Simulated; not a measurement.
# TePt: energy over volume and cell shape, part 2 of 2

How does the energy of TePt (R-3m, No. 166; 4 atoms in the cell) change over two coordinates at once? A grid of runs gives the map.

DFT PBEsol, scalar-relativistic, plane waves, PAW. Earlier steps stand in the parts before.

### Step 8. The run at (23.39 Å³, 5.004)

The COD entry's cell or inner coordinates are ideal or old and differ from later refinements, so a difference from it is no clean test against experiment.

Input file input.yaml:

```yaml
crystal:
  lattice:
    - [2.007905362, 1.1592647013, 6.698475519]
    - [-2.007905362, 1.1592647013, 6.698475519]
    - [0.0, -2.3185294025, 6.698475519]
  atoms:
    - { symbol: Te, position: [0.5984717212, 0.5984717212, 0.5984717212] }
    - { symbol: Te, position: [0.4015282788, 0.4015282788, 0.4015282788] }
    - { symbol: Pt, position: [0.869823868, 0.869823868, 0.869823868] }
    - { symbol: Pt, position: [0.130176132, 0.130176132, 0.130176132] }
basis:
  ecutwfc: 420
kpoints:
  mp_grid: { grid: [15, 15, 15] }
hamiltonian:
  xc: pbesol
  pseudopotentials: { kind: paw, paw: { folder: soft_1 } }
scf:
  occupations: { method: gaussian, width: 0.15 }
output:
  forces: true
  stress: true
  eigenvalues: true
```

Started as:

```console
> dft run input.yaml --threads 2 --pin off --max-ram 4096MiB --backend cpu --events-out ev --progress --plain --runs-dir out
```

Log, shortened:

```text
[...]
SCF converged after 8 iterations
Free energy (F): -38575.280579 eV
[...]
E sigma→0 (E₀):  -38575.269146 eV
Entropy (-TS):   -0.022865 eV (-5.716 meV/atom)
Fermi energy:    13.736787 eV
[...]
--- Forces (eV/Å), atoms counted from 1 ---
  atom   1  Te    -0.00000000    -0.00000000    -0.43414450
  atom   2  Te     0.00000000     0.00000000     0.43414450
  atom   3  Pt     0.00000000     0.00000000     0.01394983
  atom   4  Pt     0.00000000    -0.00000000    -0.01394983
[...]
--- Stress (GPa, compression-positive) ---
       -5.179135       0.000000       0.000000
        0.000000      -5.179135       0.000000
       -0.000000       0.000000      -3.737344
  P = ⅓ Tr σ = -4.6985 GPa (-46.985 kbar)
--- Band table (eV; the first three rows and the last of 344) ---
[...]
```

Wall time 64 s (2 threads of Arm Neoverse N1, shared host); peak memory 1 GiB.

That is 14 meV/atom from the zero.

### Step 9. Point (21.59 Å³, 4.436)

Edit input.yaml of step 8 so:

```diff
@@ -2,5 +2,5 @@
   lattice:
-    - [2.007905362, 1.1592647013, 6.698475519]
-    - [-2.007905362, 1.1592647013, 6.698475519]
-    - [0.0, -2.3185294025, 6.698475519]
+    - [2.035230456, 1.1750408516, 6.0183121403]
+    - [-2.035230456, 1.1750408516, 6.0183121403]
+    - [0.0, -2.3500817032, 6.0183121403]
   atoms:
@@ -23 +23,5 @@
   eigenvalues: true
+  write_density: true
+  write_potential: true
+  elf: true
+  volumetric_format: npy
```

Started as:

```console
> dft run input.yaml --threads 2 --pin off --max-ram 4096MiB --backend cpu --events-out ev --progress --plain --runs-dir out
```

Log:

```text
[... 37 lines left out ...]
SCF 1 converged in 9 iterations: F = -38575.164121 eV  dr2 = 8.08e-9
SCF converged after 9 iterations
Free energy (F): -38575.164121 eV
Harris-Foulkes:  -38575.164121 eV  (|F-HF|=1.11e-9)
Internal energy: -38575.142965 eV  (E = F + TS)
E sigma→0 (E₀):  -38575.153543 eV
Entropy (-TS):   -0.021155 eV (-5.289 meV/atom)
Fermi energy:    15.385357 eV
--- Per-component energies (eV) ---
  E_band       = -872.986829
  E_kinetic    = 1545.087884
  E_local      = -7158.390511  (includes V_loc(G=0)·N_el)
  E_nonlocal   = 549.787194
  E_hartree    = 3186.109537
  E_xc         = -708.154857
  E_vxc        = -749.691462  (∫ρ·V_xc dr)
  E_paw        = -27878.707224  (= ΣΔE_a)
  E_vpaw       = -1432.003611  (= ΣTr[D̂ρ^β])
  E_aug_tail   = 0.002404  (compensation charges beyond the density's cutoff)
  E_ewald      = -8112.201076
  E_core_change = 1.323685  (= ΣΔE_core)
  E_smearing   = -0.021155  (= −TS)
  E_closure    = -0.000000  (closes the sum)
  Σ components = -38575.164121   (vs F -38575.164121, Δ=0.00e0)
--- Forces (eV/Å), atoms counted from 1 ---
  atom   1  Te     0.00000000    -0.00000000     0.39565972
  atom   2  Te    -0.00000000     0.00000000    -0.39565972
  atom   3  Pt    -0.00000000    -0.00000000     0.01931354
  atom   4  Pt     0.00000000     0.00000000    -0.01931354
  max |Σ_I F_I| component: 0.00e0 eV/Å
--- Stress (GPa, compression-positive) ---
        0.219460       0.000000       0.000000
        0.000000       0.219460      -0.000000
        0.000000      -0.000000       6.972574
  P = ⅓ Tr σ = 2.4705 GPa (24.705 kbar)
--- Band table (eV; the first three rows and the last of 344) ---
  k-point 0: bands = ["-83.1525", "-83.1274", "-37.4346", "-37.4346", "-37.2723", "-37.2723", "-37.1661", "-37.0813", "-21.9375", "-21.9375", "-21.9242", "-21.9242", "-21.9178", "-21.9134", "-21.9134", "-21.9133", "-21.9115", "-21.9115", "1.6801", "3.9779", "8.3899", "9.7051", "9.7051", "10.1856", "10.1856", "11.4120", "12.2108", "12.2108", "13.5554", "13.5554", "13.6478", "15.6131", "15.6131", "16.5961", "16.6790", "18.2764", "18.2764", "20.1807", "21.0745", "21.0745", "22.1099"]
  k-point 1: bands = ["-83.1523", "-83.1276", "-37.4354", "-37.4342", "-37.2761", "-37.2716", "-37.1628", "-37.0813", "-21.9375", "-21.9375", "-21.9244", "-21.9241", "-21.9178", "-21.9137", "-21.9134", "-21.9131", "-21.9114", "-21.9113", "1.7259", "3.9815", "8.4343", "9.7063", "9.7392", "10.1241", "10.2522", "11.4130", "12.0864", "12.1446", "13.5419", "13.5492", "13.6786", "15.2043", "15.6060", "16.6975", "17.0858", "17.8723", "18.0958", "20.2736", "20.9371", "21.2549", "21.8591"]
  k-point 2: bands = ["-83.1516", "-83.1283", "-37.4376", "-37.4330", "-37.2861", "-37.2695", "-37.1544", "-37.0815", "-21.9374", "-21.9373", "-21.9250", "-21.9238", "-21.9179", "-21.9142", "-21.9134", "-21.9125", "-21.9112", "-21.9110", "1.8595", "3.9942", "8.5485", "9.7247", "9.7466", "10.0349", "10.4354", "11.3461", "11.9457", "11.9724", "13.4809", "13.5064", "13.7009", "14.5950", "15.5862", "16.4591", "17.2891", "17.6626", "17.7651", "20.4601", "20.7681", "21.4949", "21.6967"]
  k-point 343: bands = ["-83.1523", "-83.1276", "-37.4354", "-37.4342", "-37.2761", "-37.2716", "-37.1628", "-37.0814", "-21.9386", "-21.9385", "-21.9242", "-21.9240", "-21.9222", "-21.9130", "-21.9129", "-21.9113", "-21.9110", "-21.9085", "2.5295", "2.6534", "9.7001", "9.7344", "9.9906", "10.1528", "10.2815", "10.8902", "12.2383", "12.3641", "13.4967", "13.5415", "13.7350", "14.3433", "15.8487", "16.0404", "17.0232", "17.3629", "18.3588", "20.0101", "20.3241", "21.2855", "21.4399"]
```

It took 84 s on 2 threads of Arm Neoverse N1, shared host; peak memory 0.94 GiB.

The maps below are laid out on this run's own conventional cell (a, b, c = 4.070, 4.070, 18.055 Å).

Density in a lattice plane of the grid's cell (edges 4.07 and 18.05 Å, at 0.000 of the third edge), which holds Te and Pt.

Ten even steps from ' ' (0.03 e/Å³) to '@' (17.77 e/Å³):
```
            
--          
++..      ..
            
            
            
            
@@..      ..
            
            
            
@@..      ..
            
            
            
            
++..      ..
--          
            
            
```
Columns run along the first of these edges and rows up along the second, over one cell in 6 and 20 even steps from the bottom left corner. Atoms in the plane (fractional): Te at (0.00, 0.60), Te at (0.00, 0.40), Pt at (0.00, 0.87), Pt at (0.00, 0.13).

ELF in the same plane.

Ten even steps from '0' (0.02) to '9' (0.62):
```
446864
966666
973237
434443
017871
215851
893039
047374
575457
113531
575457
047374
893039
215851
017871
434443
973237
966666
446864
002420
```
Columns run along the first of these edges and rows up along the second, over one cell in 6 and 20 even steps from the bottom left corner. Atoms in the plane (fractional): Te at (0.00, 0.60), Te at (0.00, 0.40), Pt at (0.00, 0.87), Pt at (0.00, 0.13).

Both are smooth fields of the valence electrons: close to the nuclei they are not physical.

Maxima of ELF outside the ion cores: 0.70 beside Te, off the lines to its neighbours, 1.3 Å from Te; 0.55 on the Te–Pt line, 1.1 Å from Te.

Energy on the map's scale: 43 meV/atom.

### Step 10. The run at (21.59 Å³, 5.004)

Edit input.yaml of step 9 so:

```diff
@@ -2,5 +2,5 @@
   lattice:
-    - [2.035230456, 1.1750408516, 6.0183121403]
-    - [-2.035230456, 1.1750408516, 6.0183121403]
-    - [0.0, -2.3500817032, 6.0183121403]
+    - [1.9550433271, 1.1287447912, 6.5221250527]
+    - [-1.9550433271, 1.1287447912, 6.5221250527]
+    - [0.0, -2.2574895823, 6.5221250527]
   atoms:
@@ -23,5 +23 @@
   eigenvalues: true
-  write_density: true
-  write_potential: true
-  elf: true
-  volumetric_format: npy
```

Started as:

```console
> dft run input.yaml --threads 2 --pin off --max-ram 4096MiB --backend cpu --events-out ev --progress --plain --runs-dir out
```

Log, shortened:

```text
Warning: <dir> the record states the generating functional pbe (its physics header spells it `PBE`), which answers neither for hamiltonian.xc's functional nor for the pbesol family's — results may be inconsistent (PPs are generated against a specific XC)
[...]
Warning: RAYON_NUM_THREADS=2 ignored (pool sized by the plan → 2); use --threads N
[...]
[... 4 set-up lines as earlier in the session ...]
[...]
Crystal: 4 atoms, lattice volume = 86.356 Å³
Basis set: ecut = 420 eV, 1725 PW (Γ), FFT grids on a1−a3, a2−a3, a3, exchange–correlation on 54×54×96 points (8 copies of the dense FFT grid, shifted against one another)
Bands: 41, of which v1, the nominal top of the filled ones, is band 34 counted from 1 (33 counted from 0)
[... 2 set-up lines as earlier in the session ...]
k-points: 344 of 3375
[...]
SCF iter   1: F=—  HF=-38576.702329 eV  |F-HF|=—  |Δ(HF+E_count)|=         —  Δρ=8.01e-2  dr2=7.43e0  ethr=3.10e-3  ⟨swp⟩=7.9  Hψ=60199  notcnv=0  defer=3
[...]
SCF iter   9: F=-38575.269976 eV  HF=-38575.269976 eV  |F-HF|=9.09e-10  |Δ(HF+E_count)|=   5.78e-8  Δρ=3.09e-6  dr2=7.26e-9  ethr=1.47e-10  ⟨swp⟩=11.3  Hψ=63033  notcnv=0
[...]
SCF converged after 9 iterations
Free energy (F): -38575.269976 eV
[...]
E sigma→0 (E₀):  -38575.259729 eV
Entropy (-TS):   -0.020495 eV (-5.124 meV/atom)
Fermi energy:    15.429464 eV
[...]
--- Forces (eV/Å), atoms counted from 1 ---
  atom   1  Te    -0.00000000     0.00000000     0.51766146
  atom   2  Te     0.00000000    -0.00000000    -0.51766146
  atom   3  Pt     0.00000000     0.00000000     0.02634300
  atom   4  Pt     0.00000000    -0.00000000    -0.02634300
[...]
--- Stress (GPa, compression-positive) ---
        6.573401       0.000000       0.000000
        0.000000       6.573401      -0.000000
        0.000000      -0.000000       4.984865
  P = ⅓ Tr σ = 6.0439 GPa (60.439 kbar)
--- Band table (eV; the first three rows and the last of 344) ---
[...]
```

Run time: 60 s. Hardware: 2 threads of Arm Neoverse N1, shared host; peak memory 0.95 GiB.

On the map this point reads 16 meV/atom.

### Step 11. Point (23.39 Å³, 4.436)

Edit input.yaml of step 10 so:

```diff
@@ -2,5 +2,5 @@
   lattice:
-    - [1.9550433271, 1.1287447912, 6.5221250527]
-    - [-1.9550433271, 1.1287447912, 6.5221250527]
-    - [0.0, -2.2574895823, 6.5221250527]
+    - [2.090260655, 1.2068125519, 6.1810401076]
+    - [-2.090260655, 1.2068125519, 6.1810401076]
+    - [0.0, -2.4136251037, 6.1810401076]
   atoms:
```

Started as:

```console
> dft run input.yaml --threads 2 --pin off --max-ram 4096MiB --backend cpu --events-out ev --progress --plain --runs-dir out
```

Log, shortened:

```text
[...]
SCF converged after 9 iterations
Free energy (F): -38575.039076 eV
[...]
E sigma→0 (E₀):  -38575.027439 eV
Entropy (-TS):   -0.023275 eV (-5.819 meV/atom)
Fermi energy:    13.698424 eV
[...]
--- Forces (eV/Å), atoms counted from 1 ---
  atom   1  Te     0.00000000    -0.00000000    -0.37809175
  atom   2  Te     0.00000000     0.00000000     0.37809175
  atom   3  Pt     0.00000000    -0.00000000    -0.05626354
  atom   4  Pt     0.00000000     0.00000000     0.05626354
[...]
--- Stress (GPa, compression-positive) ---
      -10.225930       0.000000      -0.000000
        0.000000     -10.225930       0.000000
       -0.000000       0.000000      -1.222664
  P = ⅓ Tr σ = -7.2248 GPa (-72.248 kbar)
--- Band table (eV; the first three rows and the last of 344) ---
[...]
```

Run time: 65 s. Hardware: 2 threads of Arm Neoverse N1, shared host; peak memory 1 GiB.

That is 74 meV/atom from the zero.

### Step 12. The map

25 points were computed. Energies in meV/atom, from the relaxed crystal:

| c/a of the conventional cell ↓, volume per atom (Å³) → | 20.69 | 21.59 | 22.49 | 23.39 | 24.29 |
| --- | --- | --- | --- | --- | --- |
| 5.645 | 143 | 69 | 35 | 34 | 58 |
| 5.315 | 100 | 34 | 9 | 15 | 46 |
| 5.004 | 71 | 16 | 0 | 14 | 51 |
| 4.711 | 62 | 18 | 11 | 33 | 76 |
| 4.436 | 76 | 43 | 45 | 74 | 124 |

On the same grid, largest force on an atom (eV/Å):

```csv
"c/a of the conventional cell ↓, volume per atom (Å³) →",20.69,21.59,22.49,23.39,24.29
5.645,1.51,0.76,0.17,0.38,0.81
5.315,1.33,0.64,0.06,0.41,0.81
5.004,1.15,0.52,0.01,0.43,0.79
4.711,1.00,0.44,0.03,0.42,0.75
4.436,0.91,0.40,0.03,0.38,0.67
```

### Step 13. Summary of results

This closing draws on all 2 parts.

```
                       quantity                                                                             value
                   lowest point                                                     (22.49 Å³, 5.004), 0 meV/atom
         highest computed point                                  (20.69 Å³, 5.645), 143 meV/atom above the lowest
largest force on an atom (eV/Å)  0.01 at (22.49 Å³, 5.004) to 1.51 at (20.69 Å³, 5.645); 0.01 at the lowest point
            time for all points                                                  28 min on 2 threads, shared host
```

In words: The lowest computed point is at (22.49 Å³, 5.004), which is the relaxed crystal itself. The grid shows no other well, apart from its symmetry copies. The highest computed point, (20.69 Å³, 5.645), lies 143 meV/atom above the lowest. Round the minimum the valley is somewhat tilted: raising volume per atom shifts the best value of c/a of the conventional cell upwards (coupling k₁₂/√(k₁₁k₂₂) about −0.3). Spin-orbit coupling is left out for Pt, Te.
